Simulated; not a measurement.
**MoNH+ (octet): correlated methods under varied settings**

What do other methods and options give for MoNH+ (octet) at this geometry, and how long do they take?

Method: the settings change from run to run; program: unnamed code, Gaussian basis.

13 further runs of the same task are left out: 7 that didn't finish, 6 set aside as unsound or not needed. Runs told in other sessions of the task aren't counted.

### 1 The geometry

The geometry is a PBE0/def2-TZVP stationary point (not a proven minimum) of the parent state, kept for this charge and spin. No spin-orbit coupling is included. Elements past krypton take def2 core potentials.

3 atoms, charge 1, spin multiplicity 8.

Atoms are counted from 1 here; the program's logs count them from 0.

Bond lengths: Mo1–N2 1.919 Å, N2–H3 1.021 Å. Angles: Mo1–N2–H3 180.0°.

### 2 MP2 on UHF/def2-SVP

Input file in.yaml:

```yaml
crystal:
  periodic: [false, false, false]
  atoms:
    - {symbol: Mo, position_ang: [0.000000, 0.000000, 1.619500]}
    - {symbol: N, position_ang: [0.000000, 0.000000, -0.299200]}
    - {symbol: H, position_ang: [0.000000, 0.000000, -1.320300]}
basis:
  gaussian: {orbitals: def2-SVP, point_charges: [{charge: -1.00, position_ang: [4.007, 0.873, -0.373]}]}
total_charge: 1
magnetization: {spin_polarized: true, initial_magnetization: 7}
hamiltonian: {pseudopotentials: {relativity: scalar}}
correlation: {method: mp2, electrons: outside_noble_gas}
output: {forces: true}
```

Command:

```console
> dft run in.yaml --threads 1 --pin off --events-out ev --progress --plain --max-ram 2393MiB
```

The log of the run:

```text
Functional definition: HF
  name "HF"
  cite "Fock, Z. Phys. 61, 126 (1930) doi:10.1007/BF01340294"
  parent pbe
  exchange = exact_x
  correlation = 0
522 factors; integrals over basis functions are off by at most 1.3e-3 eV
mean field evaluation 1: about -3327.4102 eV, gradient 1.8e1 eV
mean field evaluation 2: about -3327.5871 eV, gradient 1.8e1 eV
mean field evaluation 4: about -3329.1589 eV, gradient 1.7e0 eV
mean field evaluation 8: about -3329.2124 eV, gradient 3.8e-1 eV
mean field evaluation 16: about -3329.2247 eV, gradient 1.0e-5 eV
mean field -3329.22468556 eV, -122.3467505648 hartree, gradient 2.0e-6 eV, S^2 15.766568; 0 other end points of the search recorded, 0 dependent functions left out
5 core orbitals not correlated: weight in the atoms' cores, before any rotation towards them, 0.994 or more for the frozen orbitals, at most 0.003 for the correlated occupied ones
reference -3329.22468556 eV, -122.3467505648 hartree; 9, 2 occupied and 36, 43 virtual orbitals, 522 factors
second order -4.17113739 eV of doubles, -0.00000000 eV of singles
the calculation of the forces begins
Total energy: -3333.39582295 eV, -122.5000370365 hartree
Relativity: scalar
Atom 0 at     0.000000     0.000000     1.619500 Å, force     0.421752     0.091887     7.863271 eV/Å
Atom 1 at     0.000000     0.000000    -0.299200 Å, force     0.090124     0.019635    -7.667306 eV/Å
Atom 2 at     0.000000     0.000000    -1.320300 Å, force     0.184957     0.040296    -0.363618 eV/Å
Dipole moment:     0.228106     0.049697    -0.515143 e Å
```

Run time: 0.81 s. Hardware: 1 thread of Arm Neoverse V2, shared host.

From the report: ⟨S²⟩ of the determinant 15.767 (pure octet: 15.75).

### 3 MP2 on UHF/def2-SVP

Input file in.yaml:

```yaml
crystal:
  periodic: [false, false, false]
  atoms:
    - {symbol: Mo, position_ang: [0.000000, 0.000000, 1.619500]}
    - {symbol: N, position_ang: [0.000000, 0.000000, -0.299200]}
    - {symbol: H, position_ang: [0.000000, 0.000000, -1.320300]}
basis:
  gaussian: {orbitals: def2-SVP, fitting: {mean_field: def2-universal-jkfit}}
total_charge: 1
magnetization: {spin_polarized: true, initial_magnetization: 7}
correlation: {method: mp2, electrons: valence}
```

The command is unchanged.

The log of the run:

```text
Functional definition: HF
  name "HF"
  cite "Fock, Z. Phys. 61, 126 (1930) doi:10.1007/BF01340294"
  parent pbe
  exchange = exact_x
  correlation = 0
350 factors; integrals over basis functions are off by at most 1.8e-1 eV
mean field evaluation 1: about -3323.5515 eV, gradient 1.8e1 eV
mean field evaluation 2: about -3324.9863 eV, gradient 5.1e0 eV
mean field evaluation 4: about -3325.1881 eV, gradient 6.7e-1 eV
mean field evaluation 8: about -3325.2126 eV, gradient 3.5e-6 eV
mean field -3325.21264051 eV, -122.1993106286 hartree, gradient 3.5e-6 eV, S^2 15.766332; 0 other end points of the search recorded, 0 dependent functions left out
1 core orbitals not correlated: weight in the atoms' cores, before any rotation towards them, 1.000 or more for the frozen orbitals, at most 0.000 for the correlated occupied ones
reference -3325.21264051 eV, -122.1993106286 hartree; 13, 6 occupied and 36, 43 virtual orbitals, 350 factors
second order -8.14383062 eV of doubles, -0.00000000 eV of singles
Total energy: -3333.35647113 eV, -122.4985908839 hartree
```

Run time: 0.24 s. Hardware: 1 thread of Arm Neoverse V2, shared host.

From the report: ⟨S²⟩ of the determinant 15.766 (pure octet: 15.75).

### 4 CCSD(T) on ROHF/def2-SVP

Input file in.yaml:

```yaml
crystal:
  periodic: [false, false, false]
  atoms:
    - {symbol: Mo, position_ang: [0.000000, 0.000000, 1.619500]}
    - {symbol: N, position_ang: [0.000000, 0.000000, -0.299200]}
    - {symbol: H, position_ang: [0.000000, 0.000000, -1.320300]}
basis:
  gaussian: {orbitals: def2-SVP}
total_charge: 1
magnetization: {spin_polarized: false, initial_magnetization: 7}
correlation: {method: ccsd_t, electrons: valence}
```

Launched as before.

The log of the run:

```text
Functional definition: HF
  name "HF"
  cite "Fock, Z. Phys. 61, 126 (1930) doi:10.1007/BF01340294"
  parent pbe
  exchange = exact_x
  correlation = 0
522 factors; integrals over basis functions are off by at most 1.3e-3 eV
mean field evaluation 1: about -3323.6799 eV, gradient 2.0e1 eV
mean field evaluation 2: about -3323.8346 eV, gradient 2.0e1 eV
mean field evaluation 4: about -3324.9142 eV, gradient 3.1e0 eV
mean field evaluation 8: about -3324.9572 eV, gradient 4.0e-1 eV
mean field evaluation 16: about -3324.9607 eV, gradient 3.3e-6 eV
mean field evaluation 32: about -3322.8007 eV, gradient 5.4e-1 eV
mean field evaluation 64: about -3321.6581 eV, gradient 1.5e1 eV
mean field evaluation 96: about -3322.6840 eV, gradient 1.8e0 eV
mean field -3324.96067018 eV, -122.1900508899 hartree, gradient 3.3e-6 eV, S^2 15.750000; 2 other end points of the search recorded, 0 dependent functions left out
mean field evaluation 128: about -3325.2132 eV, gradient 2.2e-2 eV
determinant -3324.96067018 eV, -122.1900508899 hartree, with singles and doubles -3333.92500894 eV, -122.5194842632 hartree
determinant -3322.80350845 eV, -122.1107766584 hartree, with singles and doubles -3331.63146162 eV, -122.4351979538 hartree
determinant -3322.25082009 eV, -122.0904657359 hartree, with singles and doubles -3331.05379951 eV, -122.4139692625 hartree
1 core orbitals not correlated: weight in the atoms' cores, before any rotation towards them, 1.000 or more for the frozen orbitals, at most 0.000 for the correlated occupied ones
reference -3324.96067018 eV, -122.1900508899 hartree; 13, 6 occupied and 36, 43 virtual orbitals, 522 factors
second order -8.25418323 eV of doubles, -0.16298754 eV of singles
cycle   1  -8.96469290 eV  change   -3.5e-4 eV  update   1.4e-3
cycle   2  -8.96486706 eV  change   -1.7e-4 eV  update   1.0e-3
cycle   3  -8.96452577 eV  change    3.4e-4 eV  update   6.0e-4
cycle   4  -8.96422757 eV  change    3.0e-4 eV  update   2.2e-4
cycle   5  -8.96449865 eV  change   -2.7e-4 eV  update   6.9e-5
cycle   6  -8.96461810 eV  change   -1.2e-4 eV  update   2.5e-5
cycle   7  -8.96461652 eV  change    1.6e-6 eV  update   8.4e-6
perturbative correction -0.17087209 eV, -0.0062794333 hartree
Total energy: -3334.09615879 eV, -122.5257739038 hartree
```

Wall time 4.9 s (1 thread of Arm Neoverse V2, shared host).

From the report: correlation -9.1355 eV; T1 0.016; largest double amplitude 0.04.

### 5 CCSD(T)/def2-SVP

in.yaml: that of step 4 with these lines changed.

```diff
@@ -10,2 +10,3 @@
 magnetization: {spin_polarized: false, initial_magnetization: 7}
-correlation: {method: ccsd_t, electrons: valence}
+hamiltonian: {xc: {name: PBE}}
+correlation: {method: ccsd_t, electrons: outside_noble_gas, diis_vectors: 12}
```

The command is unchanged.

The log of the run:

```text
Functional definition: PBE
  name "PBE"
  cite "Perdew, Burke & Ernzerhof, Phys. Rev. Lett. 77, 3865 (1996) doi:10.1103/PhysRevLett.77.3865"
  parent pbe
  parameter kappa = 0.804
  parameter beta = 0.06672455060314922
  exchange = pbe_x(kappa = kappa, mu = beta*pi^2/3)
  correlation = pbe_c(beta = beta)
522 factors; integrals over basis functions are off by at most 1.3e-3 eV
mean field evaluation 1: about -3338.0668 eV, gradient 4.4e1 eV
mean field evaluation 2: about -3338.0647 eV, gradient 4.4e1 eV
mean field evaluation 4: about -3344.8050 eV, gradient 7.3e0 eV
mean field evaluation 8: about -3345.0841 eV, gradient 7.8e-1 eV
mean field evaluation 16: about -3345.0861 eV, gradient 4.8e-6 eV
mean field evaluation 32: about -3337.0361 eV, gradient 4.0e1 eV
mean field -3345.08610539 eV, -122.9296469921 hartree, gradient 4.8e-6 eV, S^2 15.750000; 1 other end points of the search recorded, 0 dependent functions left out
5 core orbitals not correlated: weight in the atoms' cores, before any rotation towards them, 0.994 or more for the frozen orbitals, at most 0.004 for the correlated occupied ones
reference -3324.62724191 eV, -122.1777976268 hartree; 9, 2 occupied and 36, 43 virtual orbitals, 522 factors
second order -4.42483526 eV of doubles, -0.31654582 eV of singles
cycle   1  -5.16183572 eV  change   -4.2e-1 eV  update   4.1e-2
cycle   2  -5.27807491 eV  change   -1.2e-1 eV  update   1.6e-2
cycle   3  -5.30566425 eV  change   -2.8e-2 eV  update   7.1e-3
cycle   4  -5.30741548 eV  change   -1.8e-3 eV  update   3.2e-3
cycle   5  -5.30806829 eV  change   -6.5e-4 eV  update   1.3e-3
cycle   6  -5.30839839 eV  change   -3.3e-4 eV  update   5.7e-4
cycle   7  -5.30844496 eV  change   -4.7e-5 eV  update   2.8e-4
cycle   8  -5.30840629 eV  change    3.9e-5 eV  update   1.2e-4
cycle   9  -5.30837447 eV  change    3.2e-5 eV  update   6.0e-5
cycle  10  -5.30837277 eV  change    1.7e-6 eV  update   2.6e-5
cycle  11  -5.30837424 eV  change   -1.5e-6 eV  update   9.4e-6
perturbative correction -0.09181670 eV, -0.0033742016 hartree
Total energy: -3330.02743285 eV, -122.3762509837 hartree
```

Wall time 3 s (1 thread of Arm Neoverse V2, shared host).

From the report: correlation -5.4002 eV; T1 0.022; largest double amplitude 0.04. The orbitals are Kohn-Sham ones, so correlation energy and T1 don't compare with those on Hartree-Fock orbitals.

### 6 BCCD(T)/def2-SVP

Input file in.yaml:

```yaml
crystal:
  periodic: [false, false, false]
  atoms:
    - {symbol: Mo, position_ang: [0.000000, 0.000000, 1.619500]}
    - {symbol: N, position_ang: [0.000000, 0.000000, -0.299200]}
    - {symbol: H, position_ang: [0.000000, 0.000000, -1.320300]}
basis:
  gaussian: {orbitals: def2-SVP}
total_charge: 1
magnetization: {spin_polarized: true, initial_magnetization: 7}
hamiltonian: {xc: {name: r2SCAN}, pseudopotentials: {relativity: scalar}}
correlation: {method: bccd_t, electrons: outside_noble_gas}
scf: {omitted_lower_state_checks: [cluster_reference]}
```

The command is unchanged.

The log of the run:

```text
Functional definition: r2SCAN
  name "r2SCAN"
  cite "Furness, Kaplan, Ning, Perdew & Sun, J. Phys. Chem. Lett. 11, 8208 (2020) doi:10.1021/acs.jpclett.0c02405"
  cite "Furness, Kaplan, Ning, Perdew & Sun, J. Phys. Chem. Lett. 11, 9248 (2020) doi:10.1021/acs.jpclett.0c03077"
  parent r2scan
  parameter k0 = 0.174
  parameter k1 = 0.065
  parameter a1 = 4.9479
  exchange = r2scan_x(k0 = k0, k1 = k1, a1 = a1)
  correlation = r2scan_c
these checks for a lower state are left out or cut short: cluster_reference
522 factors; integrals over basis functions are off by at most 1.3e-3 eV
mean field evaluation 1: about -3341.6370 eV, gradient 3.3e1 eV
mean field evaluation 2: about -3341.6345 eV, gradient 3.3e1 eV
mean field evaluation 4: about -3347.8343 eV, gradient 2.6e0 eV
mean field evaluation 8: about -3347.8732 eV, gradient 3.4e-1 eV
mean field evaluation 16: about -3347.8738 eV, gradient 1.5e-5 eV
mean field evaluation 32: about -3336.2137 eV, gradient 2.5e1 eV
mean field -3347.87376051 eV, -123.0320914284 hartree, gradient 2.0e-6 eV, S^2 15.759394; 1 other end points of the search recorded, 0 dependent functions left out
5 core orbitals not correlated: weight in the atoms' cores, before any rotation towards them, 0.993 or more for the frozen orbitals, at most 0.004 for the correlated occupied ones
reference -3325.71822573 eV, -122.2178905427 hartree; 9, 2 occupied and 36, 43 virtual orbitals, 522 factors
second order -4.31833539 eV of doubles, -0.13378679 eV of singles
cycle   1  -4.88952128 eV  change   -4.4e-1 eV  update   4.2e-2
cycle   2  -5.00753604 eV  change   -1.2e-1 eV  update   1.7e-2
cycle   3  -5.03656393 eV  change   -2.9e-2 eV  update   8.5e-3
cycle   4  -5.03833548 eV  change   -1.8e-3 eV  update   4.5e-3
cycle   5  -5.03933148 eV  change   -1.0e-3 eV  update   1.9e-3
cycle   6  -5.03965074 eV  change   -3.2e-4 eV  update   8.8e-4
cycle   7  -5.03939901 eV  change    2.5e-4 eV  update   4.4e-4
cycle   8  -5.03921474 eV  change    1.8e-4 eV  update   1.7e-4
cycle   9  -5.03915313 eV  change    6.2e-5 eV  update   7.0e-5
cycle  10  -5.03915158 eV  change    1.5e-6 eV  update   2.7e-5
cycle  11  -5.03915223 eV  change   -6.5e-7 eV  update   1.1e-5
perturbative correction -0.08401070 eV, -0.0030873362 hartree
Total energy: -3330.84138866 eV, -122.4061633078 hartree
Relativity: scalar
Checks for a lower state left out: cluster_reference
```

Run time: 7 s. Hardware: 1 thread of Arm Neoverse V2, shared host.

From the report: ⟨S²⟩ of the determinant 15.759 (pure octet: 15.75); correlation -5.1232 eV; largest double amplitude 0.04.

### 7 The runs in one table

```csv
level,correlated,functions,energy (eV),time
"MP2 on UHF/def2-SVP (beside a point charge, relativity set)",outside noble gas,50,-3333.3958,0.81 s
MP2 on UHF/def2-SVP,valence,50,-3333.3565,0.24 s
CCSD(T) on ROHF/def2-SVP,valence,50,-3334.0962,4.9 s
CCSD(T)/def2-SVP (on PBE orbitals),outside noble gas,50,-3330.0274,3 s
"BCCD(T)/def2-SVP (on r2SCAN orbitals, relativity set)",outside noble gas,50,-3330.8414,7 s
```

### 8 Outcome

```
quantity                                                       value
    runs                                                           5
quickest                                 MP2 on UHF/def2-SVP, 0.24 s
 slowest  BCCD(T)/def2-SVP (on r2SCAN orbitals, relativity set), 7 s
```

What this shows: Total energies in different bases, with other cores or another treatment of relativity can't be set against each other. BCCD(T)/def2-SVP (on r2SCAN orbitals, relativity set) took 29 times as long as MP2 on UHF/def2-SVP; the jobs differ in more than the method.
